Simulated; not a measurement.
**GeH (doublet): correlated methods under varied settings**

What do other methods and options give for GeH (doublet) at this geometry, and how long do they take?

The runs use an electronic-structure code, Gaussian basis; the settings change from run to run.

7 further runs of the same task are left out: 2 that didn't finish, 5 set aside as unsound or not needed.

## (1) The system

The geometry is a PBE0/def2-TZVPD stationary point (not a proven minimum) of the parent state, kept for this charge and spin. No spin-orbit coupling is included. The filled d shell of Ge may be among the frozen orbitals whatever the setting's name suggests; the logs give the count.

2 atoms, charge 0, spin multiplicity 2.

Atoms are counted from 1 here; the program's logs count them from 0.

Bond lengths: Ge1–H2 1.633 Å.

## (2) CASSCF(3,3)/6-31G

File in.yaml:

```yaml
crystal:
  periodic: [false, false, false]
  atoms:
    - {symbol: Ge, position_ang: [0.000000, 0.000000, 0.000000]}
    - {symbol: H, position_ang: [0.000000, 0.000000, 1.633171]}
basis:
  gaussian: {orbitals: 6-31G}
magnetization: {spin_polarized: false, initial_magnetization: 1}
correlation: {active_space: {window: {electrons: 3, orbitals: 3}}}
output: {forces: true}
```

Command:

```
$ dft run in.yaml --threads 1 --pin off --events-out ev --progress --plain --max-ram 2393MiB
```

Standard output:

```text
Functional definition: HF
  name "HF"
  cite "Fock, Z. Phys. 61, 126 (1930) doi:10.1007/BF01340294"
  parent pbe
  exchange = exact_x
  correlation = 0
282 factors; integrals over basis functions are off by at most 6.0e-4 eV
mean field evaluation 1: about -56478.3940 eV, gradient 4.8e0 eV
mean field evaluation 2: about -56478.3943 eV, gradient 4.8e0 eV
mean field evaluation 4: about -56478.5982 eV, gradient 8.3e-1 eV
mean field evaluation 8: about -56478.5996 eV, gradient 4.3e-6 eV
mean field evaluation 16: about -56478.5996 eV, gradient 2.4e-6 eV
mean field -56478.59960998 eV, -2075.5502530970 hartree, gradient 9.3e-7 eV, S^2 0.750000; 2 other end points of the search recorded, 0 dependent functions left out
reference -56478.59960998 eV, -2075.5502530970 hartree; 17, 16 occupied and 14, 15 virtual orbitals, 282 factors
state -56479.08785810 eV, -2075.5681958843 hartree
the calculation of the forces begins
Total energy: -56479.08785810 eV, -2075.5681958843 hartree
Atom 0 at     0.000000     0.000000     0.000000 Å, force     0.000000     0.000000    -0.209570 eV/Å
Atom 1 at     0.000000     0.000000     1.633171 Å, force    -0.000000    -0.000000     0.209570 eV/Å
Dipole moment:     0.000000    -0.000000     0.069010 e Å
```

It took 0.6 s on 1 thread of Arm Neoverse V2, shared host.

From the report: 9 determinants; active occupations 1.96, 1.00, 0.04.

## (3) NEVPT2(3,9)/def2-mTZVP

File in.yaml:

```yaml
crystal:
  periodic: [false, false, false]
  atoms:
    - {symbol: Ge, position_ang: [0.000000, 0.000000, 0.000000]}
    - {symbol: H, position_ang: [0.000000, 0.000000, 1.633171]}
basis:
  gaussian: {orbitals: def2-mTZVP}
magnetization: {spin_polarized: false, initial_magnetization: 1}
correlation: {method: sc_nevpt2, electrons: outside_noble_gas, active_space: {window: {electrons: 3, orbitals: 9}}}
output: {forces: true}
```

Launched as before.

Standard output:

```text
Functional definition: HF
  name "HF"
  cite "Fock, Z. Phys. 61, 126 (1930) doi:10.1007/BF01340294"
  parent pbe
  exchange = exact_x
  correlation = 0
375 factors; integrals over basis functions are off by at most 4.5e-4 eV
mean field evaluation 1: about -56487.4822 eV, gradient 5.9e0 eV
mean field evaluation 2: about -56487.4822 eV, gradient 5.9e0 eV
mean field evaluation 4: about -56487.7206 eV, gradient 1.3e0 eV
mean field evaluation 8: about -56487.7236 eV, gradient 1.9e-6 eV
mean field evaluation 16: about -56487.7232 eV, gradient 2.3e-1 eV
mean field -56487.72364807 eV, -2075.8855553124 hartree, gradient 1.9e-6 eV, S^2 0.750000; 2 other end points of the search recorded, 0 dependent functions left out
reference -56487.72364807 eV, -2075.8855553124 hartree; 17, 16 occupied and 22, 23 virtual orbitals, 375 factors
state -56488.89675467 eV, -2075.9286661848 hartree
state -56488.89675467 eV, -2075.9286661848 hartree; corrected -56489.59808641 eV, -2075.9544396509 hartree
the calculation of the forces begins
Total energy: -56489.59808641 eV, -2075.9544396509 hartree
Atom 0 at     0.000000     0.000000     0.000000 Å, force     0.000000     0.000000     0.516193 eV/Å
Atom 1 at     0.000000     0.000000     1.633171 Å, force    -0.000000    -0.000000    -0.516193 eV/Å
Dipole moment:     0.000000    -0.000000    -0.049162 e Å
```

It took 2.8 s on 1 thread of Arm Neoverse V2, shared host.

From the report: 164 determinants; active occupations 1.93, 0.99, 0.05, 0.01, 0.01, 0.01, 0.01, 0.00, 0.00.

## (4) CISD/aug-cc-pVTZ

File in.yaml:

```yaml
crystal:
  periodic: [false, false, false]
  atoms:
    - {symbol: Ge, position_ang: [0.000000, 0.000000, 0.000000]}
    - {symbol: H, position_ang: [0.000000, 0.000000, 1.633171]}
basis:
  gaussian: {orbitals: aug-cc-pVTZ}
magnetization: {spin_polarized: false, initial_magnetization: 1}
correlation: {active_space: {ras: {orbitals: [2, 1, 65], electrons: 5, max_holes: 2, max_particles: 2}, fixed_orbitals: true}}
output: {forces: true}
```

Same command.

Standard output:

```text
Functional definition: HF
  name "HF"
  cite "Fock, Z. Phys. 61, 126 (1930) doi:10.1007/BF01340294"
  parent pbe
  exchange = exact_x
  correlation = 0
502 factors; integrals over basis functions are off by at most 1.6e-3 eV
mean field evaluation 1: about -56488.5563 eV, gradient 6.3e0 eV
mean field evaluation 2: about -56488.5567 eV, gradient 6.3e0 eV
mean field evaluation 4: about -56488.9166 eV, gradient 1.0e0 eV
mean field evaluation 8: about -56488.9211 eV, gradient 3.7e-4 eV
mean field evaluation 16: about -56488.9211 eV, gradient 1.5e-4 eV
mean field -56488.92105209 eV, -2075.9295590986 hartree, gradient 1.9e-6 eV, S^2 0.750000; 2 other end points of the search recorded, 0 dependent functions left out
reference -56488.92105209 eV, -2075.9295590986 hartree; 17, 16 occupied and 65, 66 virtual orbitals, 502 factors
state -56491.61512417 eV, -2076.0285644212 hartree
the calculation of the forces begins
Total energy: -56491.61512417 eV, -2076.0285644212 hartree
Atom 0 at     0.000000     0.000000     0.000000 Å, force     0.000000    -0.000000     0.399540 eV/Å
Atom 1 at     0.000000     0.000000     1.633171 Å, force    -0.000000     0.000000    -0.399540 eV/Å
Dipole moment:    -0.000000     0.000000    -0.036409 e Å
```

Wall time 5.5 s (1 thread of Arm Neoverse V2, shared host); peak memory 0.79 GiB.

From the report: 13,232 determinants.

## (5) BCCD(T) on UHF/cc-pVTZ-DK

File in.yaml:

```yaml
crystal:
  periodic: [false, false, false]
  atoms:
    - {symbol: Ge, position_ang: [0.000000, 0.000000, 0.000000]}
    - {symbol: H, position_ang: [0.000000, 0.000000, 1.633171]}
basis:
  gaussian: {orbitals: cc-pVTZ-DK}
magnetization: {spin_polarized: true, initial_magnetization: 1}
correlation: {method: bccd_t, electrons: valence}
accuracy: high
scf: {lower_state_search: off}
output: {forces: true}
```

The command is unchanged.

Standard output:

```text
Functional definition: HF
  name "HF"
  cite "Fock, Z. Phys. 61, 126 (1930) doi:10.1007/BF01340294"
  parent pbe
  exchange = exact_x
  correlation = 0
these checks for a lower state are left out or cut short: starts, cluster_reference, orbital_swaps, neighbouring_geometries, increment
715 factors; integrals over basis functions are off by at most 4.5e-9 eV
mean field evaluation 1: about -57079.2010 eV, gradient 5.2e0 eV
mean field evaluation 2: about -57079.2030 eV, gradient 5.2e0 eV
mean field evaluation 4: about -57079.5765 eV, gradient 8.0e-1 eV
mean field evaluation 8: about -57079.5805 eV, gradient 1.8e-3 eV
mean field evaluation 16: about -57079.5805 eV, gradient 2.1e-8 eV
mean field -57079.58045642 eV, -2097.6358918440 hartree, gradient 2.1e-8 eV, S^2 0.763453; 0 other end points of the search recorded, 0 dependent functions left out
9 core orbitals not correlated: weight in the atoms' cores, before any rotation towards them, 1.000 or more for the frozen orbitals, at most 0.000 for the correlated occupied ones
reference -57079.58045642 eV, -2097.6358918440 hartree; 8, 7 occupied and 40, 41 virtual orbitals, 715 factors
second order -4.10868248 eV of doubles, -0.00000000 eV of singles
cycle   1  -4.32946812 eV  change   -2.2e-1 eV  update   6.6e-2
cycle   2  -4.55579723 eV  change   -2.3e-1 eV  update   2.5e-2
cycle   3  -4.57629841 eV  change   -2.1e-2 eV  update   1.1e-2
cycle   4  -4.57689965 eV  change   -6.0e-4 eV  update   3.1e-3
cycle   5  -4.57730518 eV  change   -4.1e-4 eV  update   7.8e-4
cycle   6  -4.57709044 eV  change    2.1e-4 eV  update   3.2e-4
cycle   7  -4.57708540 eV  change    5.0e-6 eV  update   1.2e-4
cycle   8  -4.57712177 eV  change   -3.6e-5 eV  update   3.9e-5
cycle   9  -4.57711994 eV  change    1.8e-6 eV  update   1.3e-5
cycle  10  -4.57711531 eV  change    4.6e-6 eV  update   4.1e-6
cycle  11  -4.57711536 eV  change   -5.4e-8 eV  update   1.6e-6
cycle  12  -4.57711471 eV  change    6.5e-7 eV  update   5.4e-7
cycle  13  -4.57711524 eV  change   -5.4e-7 eV  update   2.2e-7
cycle  14  -4.57711504 eV  change    2.1e-7 eV  update   8.8e-8
cycle  15  -4.57711505 eV  change   -1.9e-8 eV  update   4.6e-8
cycle  16  -4.57711504 eV  change    1.1e-8 eV  update   2.3e-8
cycle  17  -4.57711511 eV  change   -6.3e-8 eV  update   5.2e-8
cycle  18  -4.57711510 eV  change    6.1e-9 eV  update   2.0e-8
cycle  19  -4.57711510 eV  change   -1.7e-9 eV  update   5.5e-9
cycle  20  -4.57711510 eV  change    2.3e-9 eV  update   1.7e-9
cycle  21  -4.57711510 eV  change  -4.7e-10 eV  update  4.7e-10
perturbative correction -0.21658375 eV, -0.0079593060 hartree
the calculation of the forces begins
Total energy: -57084.37415527 eV, -2097.8120570275 hartree
Relativity: scalar
Atom 0 at     0.000000     0.000000     0.000000 Å, force     0.000000    -0.000000     0.618787 eV/Å
Atom 1 at     0.000000     0.000000     1.633171 Å, force    -0.000000     0.000000    -0.618787 eV/Å
Dipole moment:    -0.000000     0.000000    -0.043920 e Å
Checks for a lower state left out: starts, cluster_reference, orbital_swaps, neighbouring_geometries, increment
```

Wall time 18 s (1 thread of Arm Neoverse V2, shared host); peak memory 0.4 GiB.

From the report: ⟨S²⟩ of the determinant 0.763 (pure doublet: 0.75); correlation -4.7937 eV; largest double amplitude 0.06.

## (6) CCSDT(Q)/cc-pVTZ

File in.yaml:

```yaml
crystal:
  periodic: [false, false, false]
  atoms:
    - {symbol: Ge, position_ang: [0.000000, 0.000000, 0.000000]}
    - {symbol: H, position_ang: [0.000000, 0.000000, 1.633171]}
basis:
  gaussian: {orbitals: cc-pVTZ}
magnetization: {spin_polarized: false, initial_magnetization: 1}
hamiltonian: {xc: {name: B3LYP}}
correlation: {method: ccsdt_q, electrons: outside_noble_gas, diis_vectors: 1}
output: {forces: true}
```

The command is unchanged.

Standard output:

```text
Functional definition: B3LYP
  name "B3LYP"
  cite "Stephens, Devlin, Chabalowski & Frisch, J. Phys. Chem. 98, 11623 (1994) doi:10.1021/j100096a001"
  cite "Becke, Phys. Rev. A 38, 3098 (1988) doi:10.1103/PhysRevA.38.3098"
  cite "Lee, Yang & Parr, Phys. Rev. B 37, 785 (1988) doi:10.1103/PhysRevB.37.785"
  cite "Vosko, Wilk & Nusair, Can. J. Phys. 58, 1200 (1980) doi:10.1139/p80-159"
  parameter a0 = 0.2
  parameter ax = 0.72
  parameter ac = 0.81
  exchange = (1 - a0 - ax)*slater_x + ax*b88_x + a0*exact_x
  correlation = (1 - ac)*vwn_rpa_c + ac*lyp_c
590 factors; integrals over basis functions are off by at most 2.2e-7 eV
mean field evaluation 1: about -56534.4422 eV, gradient 1.2e1 eV
mean field evaluation 2: about -56534.4457 eV, gradient 1.2e1 eV
mean field evaluation 4: about -56534.8268 eV, gradient 1.3e0 eV
mean field evaluation 8: about -56534.8301 eV, gradient 2.6e-3 eV
mean field evaluation 16: about -56534.7926 eV, gradient 3.0e0 eV
mean field -56534.83010729 eV, -2077.6166857586 hartree, gradient 2.0e-6 eV, S^2 0.750000; 2 other end points of the search recorded, 0 dependent functions left out
mean field evaluation 32: about -56489.0198 eV, gradient 7.8e-1 eV
14 core orbitals not correlated: weight in the atoms' cores, before any rotation towards them, 1.000 or more for the frozen orbitals, at most 0.000 for the correlated occupied ones
reference -56488.54712461 eV, -2075.9158175170 hartree; 3, 2 occupied and 40, 41 virtual orbitals, 590 factors
second order -2.18182060 eV of doubles, -0.17969802 eV of singles
cycle   1  -2.71696684 eV  change   -3.6e-1 eV  update   5.8e-2
cycle   2  -2.96020785 eV  change   -2.4e-1 eV  update   2.6e-2
cycle   3  -2.95924390 eV  change    9.6e-4 eV  update   7.2e-3
cycle   4  -2.96562524 eV  change   -6.4e-3 eV  update   3.5e-3
cycle   5  -2.96565339 eV  change   -2.8e-5 eV  update   1.7e-3
cycle   6  -2.96710698 eV  change   -1.5e-3 eV  update   7.4e-4
cycle   7  -2.96693172 eV  change    1.8e-4 eV  update   4.0e-4
cycle   8  -2.96719614 eV  change   -2.6e-4 eV  update   2.4e-4
cycle   9  -2.96713578 eV  change    6.0e-5 eV  update   1.3e-4
cycle  10  -2.96721578 eV  change   -8.0e-5 eV  update   6.7e-5
cycle  11  -2.96719433 eV  change    2.1e-5 eV  update   3.5e-5
cycle  12  -2.96721323 eV  change   -1.9e-5 eV  update   2.0e-5
cycle  13  -2.96720803 eV  change    5.2e-6 eV  update   1.2e-5
cycle  14  -2.96721505 eV  change   -7.0e-6 eV  update   7.2e-6
cycle  15  -2.96721285 eV  change    2.2e-6 eV  update   3.8e-6
cycle  16  -2.96721477 eV  change   -1.9e-6 eV  update   2.1e-6
cycle  17  -2.96721416 eV  change    6.1e-7 eV  update   1.3e-6
cycle  18  -2.96721481 eV  change   -6.5e-7 eV  update   7.9e-7
cycle  19  -2.96721456 eV  change    2.5e-7 eV  update   4.6e-7
perturbative correction -0.00191473 eV, -0.0000703649 hartree
the calculation of the forces begins
Total energy: -56491.51625390 eV, -2076.0249310058 hartree
Atom 0 at     0.000000     0.000000     0.000000 Å, force     0.000000     0.000000     0.349133 eV/Å
Atom 1 at     0.000000     0.000000     1.633171 Å, force    -0.000000    -0.000000    -0.349133 eV/Å
Dipole moment:    -0.000000     0.000000    -0.029073 e Å
```

Run time: 41 s. Hardware: 1 thread of Arm Neoverse V2, shared host; peak memory 1 GiB.

From the report: correlation -2.9691 eV; T1 0.024; largest double amplitude 0.07. The orbitals are Kohn-Sham ones, so correlation energy and T1 don't compare with those on Hartree-Fock orbitals.

## (7) The runs in one table

Where basis and cores are those of an earlier UCCSDT(Q)/aug-cc-pVTZ run (-56491.7904 eV), and the state is the same kind, the miss against it is given.

| level | correlated | functions | energy (eV) | from UCCSDT(Q) (meV) | time |
| --- | --- | --- | --- | --- | --- |
| CASSCF(3,3)/6-31G |  | 31 | -56479.0879 |  | 0.6 s |
| NEVPT2(3,9)/def2-mTZVP | outside noble gas | 39 | -56489.5981 |  | 2.8 s |
| CISD/aug-cc-pVTZ | outside noble gas | 82 | -56491.6151 | 175.3 | 5.5 s |
| BCCD(T) on UHF/cc-pVTZ-DK | valence | 57 | -57084.3742 |  | 18 s |
| CCSDT(Q)/cc-pVTZ (on B3LYP orbitals) | outside noble gas | 57 | -56491.5163 |  | 41 s |

## (8) Results

| quantity | value |
| --- | --- |
| runs | 5 |
| quickest | CASSCF(3,3)/6-31G, 0.6 s |
| slowest | CCSDT(Q)/cc-pVTZ (on B3LYP orbitals), 41 s |

**Reading.** Total energies in different bases, with other cores or another treatment of relativity can't be set against each other. CCSDT(Q)/cc-pVTZ (on B3LYP orbitals) took 68 times as long as CASSCF(3,3)/6-31G; the jobs differ in more than the method.
